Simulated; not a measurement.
# C4H10BCl: one molecule under many settings

How do the results and run time of C4H10BCl respond when the settings are drawn wide?

The runs use an electronic-structure code, Gaussian basis; the settings change from run to run.

### 1 The geometry

An earlier PBE0-D4 in a triple-zeta def2 set relaxation fixed the geometry.

SMILES `CCB(Cl)CC`, 16 atoms, charge 0, spin multiplicity 1.

Atoms are counted from 1 here; the program's logs count them from 0.

Bond lengths: C1–C2 1.521 Å, C1–H7 1.093 Å, C1–H8 1.092 Å, C1–H9 1.092 Å, C2–B3 1.563 Å, C2–H10 1.098 Å, C2–H11 1.103 Å, B3–Cl4 1.769 Å, B3–C5 1.563 Å, C5–C6 1.521 Å, C5–H12 1.098 Å, C5–H13 1.103 Å, C6–H14 1.091 Å, C6–H15 1.093 Å, C6–H16 1.092 Å. Angles: C2–C1–H7 111.2°, C2–C1–H8 111.3°, C2–C1–H9 111.5°, H7–C1–H8 107.0°, H7–C1–H9 107.7°, H8–C1–H9 107.9°, C1–C2–B3 119.0°, C1–C2–H10 111.0°, C1–C2–H11 109.8°, B3–C2–H10 108.2°, B3–C2–H11 104.0°, H10–C2–H11 103.6°, C2–B3–Cl4 119.1°, C2–B3–C5 121.7°, Cl4–B3–C5 119.2°, B3–C5–C6 119.0°, B3–C5–H12 108.3°, B3–C5–H13 104.0° and more.

Geometry (Å):

```
C     0.31915   -2.52281   -0.81022
C     0.79568   -1.18040   -0.27612
B    -0.26124   -0.07275    0.03822
Cl   -1.95319   -0.53581    0.26312
C     0.13827    1.43333    0.15843
C    -0.80064    2.38969    0.87825
H    -0.18388   -2.40875   -1.77338
H    -0.39536   -2.98880   -0.12927
H     1.15130   -3.21635   -0.95059
H     1.56370   -0.74694   -0.92957
H     1.32320   -1.32611    0.68145
H     1.15186    1.48786    0.57594
H     0.27168    1.75811   -0.88720
H    -1.79281    2.38774    0.42336
H    -0.92779    2.10507    1.92542
H    -0.42272    3.41433    0.85643
```

### 2 B2GP-PLYP/pcseg-2

Set apart from the defaults: unrestricted orbitals, finite nuclei, the search for lower states set to light.

Input file in.yaml:

```yaml
crystal:
  periodic: [false, false, false]
  atoms:
    - {symbol: C, position_ang: [0.319151, -2.522810, -0.810215]}
    - {symbol: C, position_ang: [0.795680, -1.180397, -0.276116]}
    - {symbol: B, position_ang: [-0.261237, -0.072753, 0.038219]}
    - {symbol: Cl, position_ang: [-1.953194, -0.535812, 0.263120]}
    - {symbol: C, position_ang: [0.138267, 1.433328, 0.158430]}
    - {symbol: C, position_ang: [-0.800636, 2.389691, 0.878254]}
    - {symbol: H, position_ang: [-0.183885, -2.408752, -1.773377]}
    - {symbol: H, position_ang: [-0.395364, -2.988803, -0.129266]}
    - {symbol: H, position_ang: [1.151300, -3.216348, -0.950588]}
    - {symbol: H, position_ang: [1.563696, -0.746942, -0.929568]}
    - {symbol: H, position_ang: [1.323203, -1.326112, 0.681446]}
    - {symbol: H, position_ang: [1.151861, 1.487865, 0.575942]}
    - {symbol: H, position_ang: [0.271681, 1.758106, -0.887199]}
    - {symbol: H, position_ang: [-1.792813, 2.387737, 0.423365]}
    - {symbol: H, position_ang: [-0.927792, 2.105065, 1.925425]}
    - {symbol: H, position_ang: [-0.422718, 3.414335, 0.856428]}
basis:
  gaussian: {orbitals: pcseg-2, nuclear_model: gaussian}
magnetization: {spin_polarized: true, initial_magnetization: 0}
hamiltonian: {xc: {name: B2GP-PLYP}}
scf: {lower_state_search: light}
output: {forces: true}
```

Command:

```sh
> dft run in.yaml --threads 4 --pin off --events-out ev --progress --plain --max-ram 11315MiB
```

Output (excerpt; [...] marks lines left out):

```text
Functional definition: B2GP-PLYP
  name "B2GP-PLYP"
  cite "Karton, Tarnopolsky, Lamère, Schatz & Martin, J. Phys. Chem. A 112, 12868 (2008) doi:10.1021/jp801805p"
  cite "Becke, Phys. Rev. A 38, 3098 (1988) doi:10.1103/PhysRevA.38.3098"
  cite "Lee, Yang & Parr, Phys. Rev. B 37, 785 (1988) doi:10.1103/PhysRevB.37.785"
[...]
1896 factors; integrals over basis functions are off by at most 1.0e-3 eV
[...]
mean field -17492.21796779 eV, -642.8271536650 hartree, gradient 5.0e-6 eV, S^2 0.000000; 0 other end points of the search recorded, 0 dependent functions left out
10 core orbitals not correlated: weight in the atoms' cores, before any rotation towards them, 1.000 or more for the frozen orbitals, at most 0.000 for the correlated occupied ones
reference -17492.21813071 eV, -642.8271596523 hartree; 18, 18 occupied and 296, 296 virtual orbitals, 1896 factors
second order -30.51064784 eV of doubles, -0.00000000 eV of singles
[...]
Total energy: -17503.20196393 eV, -643.2308080780 hartree
Atom 0 at     0.319151    -2.522810    -0.810215 Å, force    -0.088886    -0.245126    -0.095604 eV/Å
Atom 1 at     0.795680    -1.180397    -0.276116 Å, force     0.273349     0.124227     0.082346 eV/Å
Atom 2 at    -0.261237    -0.072753     0.038219 Å, force    -0.033362    -0.011397     0.004615 eV/Å
Atom 3 at    -1.953194    -0.535812     0.263120 Å, force    -0.025750    -0.006756     0.003675 eV/Å
Atom 4 at     0.138267     1.433328     0.158430 Å, force     0.269155     0.026071    -0.157405 eV/Å
Atom 5 at    -0.800636     2.389691     0.878254 Å, force    -0.172798     0.173140     0.130431 eV/Å
Atom 6 at    -0.183885    -2.408752    -1.773377 Å, force     0.085170    -0.021124     0.163811 eV/Å
Atom 7 at    -0.395364    -2.988803    -0.129266 Å, force     0.132408     0.078355    -0.122831 eV/Å
Atom 8 at     1.151300    -3.216348    -0.950588 Å, force    -0.144502     0.120957     0.022996 eV/Å
Atom 9 at     1.563696    -0.746942    -0.929568 Å, force    -0.131167    -0.084294     0.097213 eV/Å
Atom 10 at     1.323203    -1.326112     0.681446 Å, force    -0.089825     0.010011    -0.149115 eV/Å
Atom 11 at     1.151861     1.487865     0.575942 Å, force    -0.173851     0.000167    -0.056281 eV/Å
Atom 12 at     0.271681     1.758106    -0.887199 Å, force    -0.033408    -0.042782     0.167384 eV/Å
Atom 13 at    -1.792813     2.387737     0.423365 Å, force     0.178539     0.007304     0.081572 eV/Å
Atom 14 at    -0.927792     2.105065     1.925425 Å, force     0.020275     0.049859    -0.178127 eV/Å
Atom 15 at    -0.422718     3.414335     0.856428 Å, force    -0.065347    -0.178612     0.005322 eV/Å
Dipole moment:     0.310187     0.084951    -0.041229 e Å
```

Run time: 50 s. Hardware: 4 threads of Arm Neoverse V2, shared host; peak memory 1.7 GiB.

Largest force 0.313 eV/Å, dipole 1.56 D, ⟨S²⟩ 0.000.

### 3 PBE/x2c-TZVPPall

Set apart from the defaults: density fitting with def2-universal-jkfit, D3(BJ) dispersion, the search for lower states set to full.

in.yaml, as its differences from that of step 2:

```diff
@@ -20,6 +20,4 @@
 basis:
-  gaussian: {orbitals: pcseg-2, nuclear_model: gaussian}
-magnetization: {spin_polarized: true, initial_magnetization: 0}
-hamiltonian: {xc: {name: B2GP-PLYP}}
-scf: {lower_state_search: light}
-output: {forces: true}
+  gaussian: {orbitals: x2c-TZVPPall, fitting: {mean_field: def2-universal-jkfit}}
+hamiltonian: {xc: {name: PBE}, dispersion: d3bj}
+scf: {lower_state_search: full}
```

Same command.

Output:

```text
Functional definition: PBE
  name "PBE"
  cite "Perdew, Burke & Ernzerhof, Phys. Rev. Lett. 77, 3865 (1996) doi:10.1103/PhysRevLett.77.3865"
  parent pbe
  parameter kappa = 0.804
  parameter beta = 0.06672455060314922
  exchange = pbe_x(kappa = kappa, mu = beta*pi^2/3)
  correlation = pbe_c(beta = beta)
683 factors; integrals over basis functions are off by at most 1.4e0 eV
mean field evaluation 1: about -17518.3326 eV, gradient 9.9e1 eV
mean field evaluation 2: about -17518.3350 eV, gradient 9.9e1 eV
mean field evaluation 4: about -17541.5544 eV, gradient 1.5e1 eV
mean field evaluation 8: about -17542.1223 eV, gradient 1.6e-1 eV
mean field evaluation 16: about -17542.1230 eV, gradient 2.0e-5 eV
mean field -17542.12304995 eV, -644.6611316078 hartree, gradient 2.0e-5 eV, S^2 0.000000; 0 other end points of the search recorded, 0 dependent functions left out
reference -17542.12310197 eV, -644.6611335192 hartree; 28, 28 occupied and 309, 309 virtual orbitals, 683 factors
Total energy: -17542.48481677 eV, -644.6744262929 hartree
Relativity: scalar
```

Wall time 3.2 s (4 threads of Arm Neoverse V2, shared host).

### 4 wPBEh/aug-cc-pVTZ

Options: multiplicity 3.

in.yaml, as its differences from that of step 3:

```diff
@@ -20,4 +20,4 @@
 basis:
-  gaussian: {orbitals: x2c-TZVPPall, fitting: {mean_field: def2-universal-jkfit}}
-hamiltonian: {xc: {name: PBE}, dispersion: d3bj}
-scf: {lower_state_search: full}
+  gaussian: {orbitals: aug-cc-pVTZ}
+magnetization: {spin_polarized: true, initial_magnetization: 2}
+hamiltonian: {xc: {name: wPBEh}}
```

Launched as before.

Output (excerpt; [...] marks lines left out):

```text
Functional definition: wPBEh
  name "wPBEh"
  cite "Heyd, Scuseria & Ernzerhof, J. Chem. Phys. 118, 8207 (2003) doi:10.1063/1.1564060"
  cite "Krukau, Vydrov, Izmaylov & Scuseria, J. Chem. Phys. 125, 224106 (2006) doi:10.1063/1.2404663"
  cite "Heyd & Scuseria, J. Chem. Phys. 120, 7274 (2004) doi:10.1063/1.1668634"
  cite "Ernzerhof & Perdew, J. Chem. Phys. 109, 3313 (1998) doi:10.1063/1.476928"
  cite "Perdew, Burke & Ernzerhof, Phys. Rev. Lett. 77, 3865 (1996) doi:10.1103/PhysRevLett.77.3865"
  parent pbe
[...]
2039 factors; their error is unknown
199 factors; integrals over basis functions are off by at most 9.2e-7 eV
[...]
mean field -17499.49677693 eV, -643.0946449674 hartree, gradient 8.1e-6 eV, S^2 2.005904; 3 other end points of the search recorded, 0 dependent functions left out
reference -17499.49689631 eV, -643.0946493545 hartree; 29, 27 occupied and 481, 483 virtual orbitals, 2039 factors
Total energy: -17499.49689631 eV, -643.0946493545 hartree
```

It took 52 s on 4 threads of Arm Neoverse V2, shared host; peak memory 3.8 GiB.

⟨S²⟩ 2.006.

### 5 B2GP-PLYP/6-31++G**

in.yaml, as its differences from that of step 4:

```diff
@@ -20,4 +20,3 @@
 basis:
-  gaussian: {orbitals: aug-cc-pVTZ}
-magnetization: {spin_polarized: true, initial_magnetization: 2}
-hamiltonian: {xc: {name: wPBEh}}
+  gaussian: {orbitals: "6-31++G**"}
+hamiltonian: {xc: {name: B2GP-PLYP}}
```

Launched as before.

Output (excerpt; [...] marks lines left out):

```text
Functional definition: B2GP-PLYP
  name "B2GP-PLYP"
  cite "Karton, Tarnopolsky, Lamère, Schatz & Martin, J. Phys. Chem. A 112, 12868 (2008) doi:10.1021/jp801805p"
  cite "Becke, Phys. Rev. A 38, 3098 (1988) doi:10.1103/PhysRevA.38.3098"
  cite "Lee, Yang & Parr, Phys. Rev. B 37, 785 (1988) doi:10.1103/PhysRevB.37.785"
[...]
1604 factors; integrals over basis functions are off by at most 1.4e-3 eV
[...]
mean field -17490.06710371 eV, -642.7481108679 hartree, gradient 4.8e-6 eV, S^2 0.000000; 0 other end points of the search recorded, 0 dependent functions left out
10 core orbitals not correlated: weight in the atoms' cores, before any rotation towards them, 1.000 or more for the frozen orbitals, at most 0.000 for the correlated occupied ones
reference -17490.06729328 eV, -642.7481178348 hartree; 18, 18 occupied and 150, 150 virtual orbitals, 1604 factors
second order -25.22912487 eV of doubles, -0.00000000 eV of singles
Total energy: -17499.14977824 eV, -643.0818930005 hartree
```

Wall time 4.2 s (4 threads of Arm Neoverse V2, shared host).

### 6 CCSD(T)/def2-SVP

Set apart from the defaults: finite nuclei, high accuracy, the search for lower states set to off.

in.yaml, as its differences from that of step 5:

```diff
@@ -20,3 +20,6 @@
 basis:
-  gaussian: {orbitals: "6-31++G**"}
-hamiltonian: {xc: {name: B2GP-PLYP}}
+  gaussian: {orbitals: def2-SVP, nuclear_model: gaussian}
+hamiltonian: {xc: {name: HF}}
+correlation: {method: ccsd_t}
+accuracy: high
+scf: {lower_state_search: off}
```

Launched as before.

Output (excerpt; [...] marks lines left out):

```text
Functional definition: HF
  name "HF"
  cite "Fock, Z. Phys. 61, 126 (1930) doi:10.1007/BF01340294"
  parent pbe
[...]
3447 factors; integrals over basis functions are off by at most 1.5e-8 eV
[...]
mean field -17449.71681545 eV, -641.2652651251 hartree, gradient 7.2e-8 eV, S^2 0.000000; 0 other end points of the search recorded, 0 dependent functions left out
10 core orbitals not correlated: weight in the atoms' cores, before any rotation towards them, 1.000 or more for the frozen orbitals, at most 0.000 for the correlated occupied ones
reference -17449.71681545 eV, -641.2652651251 hartree; 18, 18 occupied and 110, 110 virtual orbitals, 3447 factors
second order -21.59717816 eV of doubles, -0.00000000 eV of singles
cycle   1  -23.04877209 eV  change    -1.5e0 eV  update   9.3e-2
[...]
cycle  19  -23.68934518 eV  change   3.4e-11 eV  update   3.2e-9
perturbative correction -0.67849485 eV, -0.0249342258 hartree
Total energy: -17474.08465549 eV, -642.1607667291 hartree
Checks for a lower state left out: stability, starts, cluster_reference, orbital_swaps, neighbouring_geometries, increment
```

Run time: 51 s. Hardware: 4 threads of Arm Neoverse V2, shared host; peak memory 2.1 GiB.

T1 0.009.

### 7 B2PLYP/def2-SVP

This run has relativity set to none.

in.yaml, as its differences from that of step 6:

```diff
@@ -20,6 +20,4 @@
 basis:
-  gaussian: {orbitals: def2-SVP, nuclear_model: gaussian}
-hamiltonian: {xc: {name: HF}}
-correlation: {method: ccsd_t}
-accuracy: high
-scf: {lower_state_search: off}
+  gaussian: {orbitals: def2-SVP}
+hamiltonian: {xc: {name: B2PLYP}, pseudopotentials: {relativity: none}}
+output: {forces: true}
```

Same command.

Output (excerpt; [...] marks lines left out):

```text
Functional definition: B2PLYP
  name "B2PLYP"
  cite "Grimme, J. Chem. Phys. 124, 034108 (2006) doi:10.1063/1.2148954"
  cite "Becke, Phys. Rev. A 38, 3098 (1988) doi:10.1103/PhysRevA.38.3098"
  cite "Lee, Yang & Parr, Phys. Rev. B 37, 785 (1988) doi:10.1103/PhysRevB.37.785"
[...]
1407 factors; integrals over basis functions are off by at most 1.5e-3 eV
[...]
mean field -17487.09470246 eV, -642.6388771370 hartree, gradient 2.6e-6 eV, S^2 0.000000; 0 other end points of the search recorded, 0 dependent functions left out
10 core orbitals not correlated: weight in the atoms' cores, before any rotation towards them, 1.000 or more for the frozen orbitals, at most 0.000 for the correlated occupied ones
reference -17487.09487088 eV, -642.6388833264 hartree; 18, 18 occupied and 110, 110 virtual orbitals, 1407 factors
second order -26.27459363 eV of doubles, -0.00000000 eV of singles
[...]
Atom 6 at    -0.183885    -2.408752    -1.773377 Å, force    -0.118692     0.013620    -0.230732 eV/Å
Atom 7 at    -0.395364    -2.988803    -0.129266 Å, force    -0.167191    -0.108600     0.151742 eV/Å
Atom 8 at     1.151300    -3.216348    -0.950588 Å, force     0.182582    -0.171351    -0.040046 eV/Å
Atom 9 at     1.563696    -0.746942    -0.929568 Å, force     0.162316     0.094831    -0.137937 eV/Å
Atom 10 at     1.323203    -1.326112     0.681446 Å, force     0.101907    -0.012887     0.201435 eV/Å
Atom 11 at     1.151861     1.487865     0.575942 Å, force     0.216824     0.008356     0.088341 eV/Å
Atom 12 at     0.271681     1.758106    -0.887199 Å, force     0.029471     0.048979    -0.216740 eV/Å
Atom 13 at    -1.792813     2.387737     0.423365 Å, force    -0.230622    -0.000030    -0.099127 eV/Å
Atom 14 at    -0.927792     2.105065     1.925425 Å, force    -0.035984    -0.055333     0.251052 eV/Å
Atom 15 at    -0.422718     3.414335     0.856428 Å, force     0.075233     0.241642     0.005644 eV/Å
Dipole moment:     0.261837     0.071714    -0.034798 e Å
```

It took 6.5 s on 4 threads of Arm Neoverse V2, shared host.

Largest force 0.260 eV/Å, dipole 1.31 D.

### 8 RPBE/ANO-RCC-VTZP

Options: D3(BJ) dispersion.

in.yaml, as its differences from that of step 7:

```diff
@@ -20,4 +20,4 @@
 basis:
-  gaussian: {orbitals: def2-SVP}
-hamiltonian: {xc: {name: B2PLYP}, pseudopotentials: {relativity: none}}
+  gaussian: {orbitals: ANO-RCC-VTZP}
+hamiltonian: {xc: {name: RPBE}, dispersion: d3bj}
 output: {forces: true}
```

The command is unchanged.

Output (excerpt; [...] marks lines left out):

```text
Functional definition: RPBE
  name "RPBE"
  cite "Hammer, Hansen & Nørskov, Phys. Rev. B 59, 7413 (1999) doi:10.1103/PhysRevB.59.7413"
  cite "Perdew, Burke & Ernzerhof, Phys. Rev. Lett. 77, 3865 (1996) doi:10.1103/PhysRevLett.77.3865"
[...]
2035 factors; their error is unknown
[...]
mean field -17554.21376063 eV, -645.1054570296 hartree, gradient 3.3e-5 eV, S^2 0.000000; 0 other end points of the search recorded, 0 dependent functions left out
[...]
reference -17554.21383405 eV, -645.1054597280 hartree; 28, 28 occupied and 296, 296 virtual orbitals, 2035 factors
Total energy: -17555.86830740 eV, -645.1662605021 hartree
Relativity: scalar
Atom 0 at     0.319151    -2.522810    -0.810215 Å, force    -0.043154    -0.120208    -0.032015 eV/Å
Atom 1 at     0.795680    -1.180397    -0.276116 Å, force    -0.033444     0.130552     0.029045 eV/Å
[...]
Atom 6 at    -0.183885    -2.408752    -1.773377 Å, force    -0.099470     0.040005    -0.178022 eV/Å
Atom 7 at    -0.395364    -2.988803    -0.129266 Å, force    -0.136564    -0.067251     0.130942 eV/Å
Atom 8 at     1.151300    -3.216348    -0.950588 Å, force     0.169935    -0.141953    -0.029386 eV/Å
Atom 9 at     1.563696    -0.746942    -0.929568 Å, force     0.135821     0.083284    -0.112716 eV/Å
Atom 10 at     1.323203    -1.326112     0.681446 Å, force     0.093103    -0.026054     0.170541 eV/Å
Atom 11 at     1.151861     1.487865     0.575942 Å, force     0.182808     0.003451     0.071033 eV/Å
Atom 12 at     0.271681     1.758106    -0.887199 Å, force     0.023121     0.058056    -0.184144 eV/Å
Atom 13 at    -1.792813     2.387737     0.423365 Å, force    -0.179396    -0.019002    -0.089131 eV/Å
Atom 14 at    -0.927792     2.105065     1.925425 Å, force    -0.019569    -0.072021     0.193689 eV/Å
Atom 15 at    -0.422718     3.414335     0.856428 Å, force     0.076872     0.209251    -0.003501 eV/Å
Dipole moment:     0.300201     0.082223    -0.039911 e Å
```

Wall time 10 s (4 threads of Arm Neoverse V2, shared host); peak memory 0.83 GiB.

Largest force 0.245 eV/Å, dipole 1.51 D.

### 9 revPBE/STO-3G

This run has atoms shaken by 0.08 Å, D3(BJ) dispersion, relativity set to none.

Input file in.yaml:

```yaml
crystal:
  periodic: [false, false, false]
  atoms:
    - {symbol: C, position_ang: [0.295967, -2.528758, -0.764079]}
    - {symbol: C, position_ang: [0.678239, -1.158031, -0.298338]}
    - {symbol: B, position_ang: [-0.231769, -0.067037, 0.162813]}
    - {symbol: Cl, position_ang: [-1.997704, -0.397270, 0.190453]}
    - {symbol: C, position_ang: [0.045969, 1.415891, 0.173523]}
    - {symbol: C, position_ang: [-0.857708, 2.371500, 0.915065]}
    - {symbol: H, position_ang: [-0.178828, -2.332780, -1.901820]}
    - {symbol: H, position_ang: [-0.339857, -2.985786, -0.183966]}
    - {symbol: H, position_ang: [0.995466, -3.049065, -0.850183]}
    - {symbol: H, position_ang: [1.577650, -0.580310, -0.918496]}
    - {symbol: H, position_ang: [1.436714, -1.280014, 0.557701]}
    - {symbol: H, position_ang: [1.187380, 1.494059, 0.496650]}
    - {symbol: H, position_ang: [0.303045, 1.814469, -0.985712]}
    - {symbol: H, position_ang: [-1.884862, 2.434821, 0.372628]}
    - {symbol: H, position_ang: [-0.971325, 2.117660, 1.931248]}
    - {symbol: H, position_ang: [-0.485571, 3.472103, 0.765949]}
basis:
  gaussian: {orbitals: STO-3G}
hamiltonian: {xc: {name: revPBE}, dispersion: d3bj, pseudopotentials: {relativity: none}}
```

Same command.

Output:

```text
Functional definition: revPBE
  name "revPBE"
  cite "Zhang & Yang, Phys. Rev. Lett. 80, 890 (1998) doi:10.1103/PhysRevLett.80.890"
  cite "Perdew, Burke & Ernzerhof, Phys. Rev. Lett. 77, 3865 (1996) doi:10.1103/PhysRevLett.77.3865"
  parameter kappa = 1.245
  parameter beta = 0.06672455060314922
  exchange = pbe_x(kappa = kappa, mu = beta*pi^2/3)
  correlation = pbe_c(beta = beta)
589 factors; integrals over basis functions are off by at most 1.0e-4 eV
mean field evaluation 1: about -17308.0840 eV, gradient 1.3e1 eV
mean field evaluation 2: about -17306.8340 eV, gradient 2.3e1 eV
mean field evaluation 4: about -17308.7529 eV, gradient 9.5e-1 eV
mean field evaluation 8: about -17308.5738 eV, gradient 2.3e-2 eV
mean field -17308.57378866 eV, -636.0783545606 hartree, gradient 5.0e-5 eV, S^2 0.000000; 0 other end points of the search recorded, 0 dependent functions left out
reference -17308.57382478 eV, -636.0783558880 hartree; 28, 28 occupied and 16, 16 virtual orbitals, 589 factors
Total energy: -17309.48463698 eV, -636.1118276190 hartree
```

Wall time 0.55 s (4 threads of Arm Neoverse V2, shared host).

### 10 The runs in one table

```tsv
level	charge	multiplicity	geometry	functions	energy (eV)	time
B2GP-PLYP/pcseg-2	0	1	relaxed	324	-17503.202	50 s
PBE/x2c-TZVPPall	0	1	relaxed	337	-17542.485	3.2 s
wPBEh/aug-cc-pVTZ	0	3	relaxed	510	-17499.497	52 s
B2GP-PLYP/6-31++G**	0	1	relaxed	178	-17499.150	4.2 s
CCSD(T)/def2-SVP	0	1	relaxed	138	-17474.085	51 s
B2PLYP/def2-SVP	0	1	relaxed	138	-17494.189	6.5 s
RPBE/ANO-RCC-VTZP	0	1	relaxed	324	-17555.868	10 s
revPBE/STO-3G	0	1	shaken	44	-17309.485	0.55 s
```

### 11 Results

```
                                         quantity                    value
                                             runs                        8
                                         quickest    revPBE/STO-3G, 0.55 s
                                          slowest  wPBEh/aug-cc-pVTZ, 52 s
spread of total energies, same state and geometry                  81.8 eV
                  dipole, same state and geometry           1.31 to 1.56 D
```

What this shows: Run time spans a factor of 94, from revPBE/STO-3G to wPBEh/aug-cc-pVTZ. The jobs differ in tasks and options as well as level. Some of these runs are scalar-relativistic and others not, which shifts the totals of all-electron atoms past neon by eV; core potentials, where a basis has them, take the core out of the total altogether. At the PBE0-D4/def2-TZVP geometry and in the same state, runs without warnings or point charges leave forces up to 0.31 eV/Å (B2GP-PLYP/pcseg-2). At that geometry and state the dipole changes by 18 % between the lowest and highest value.
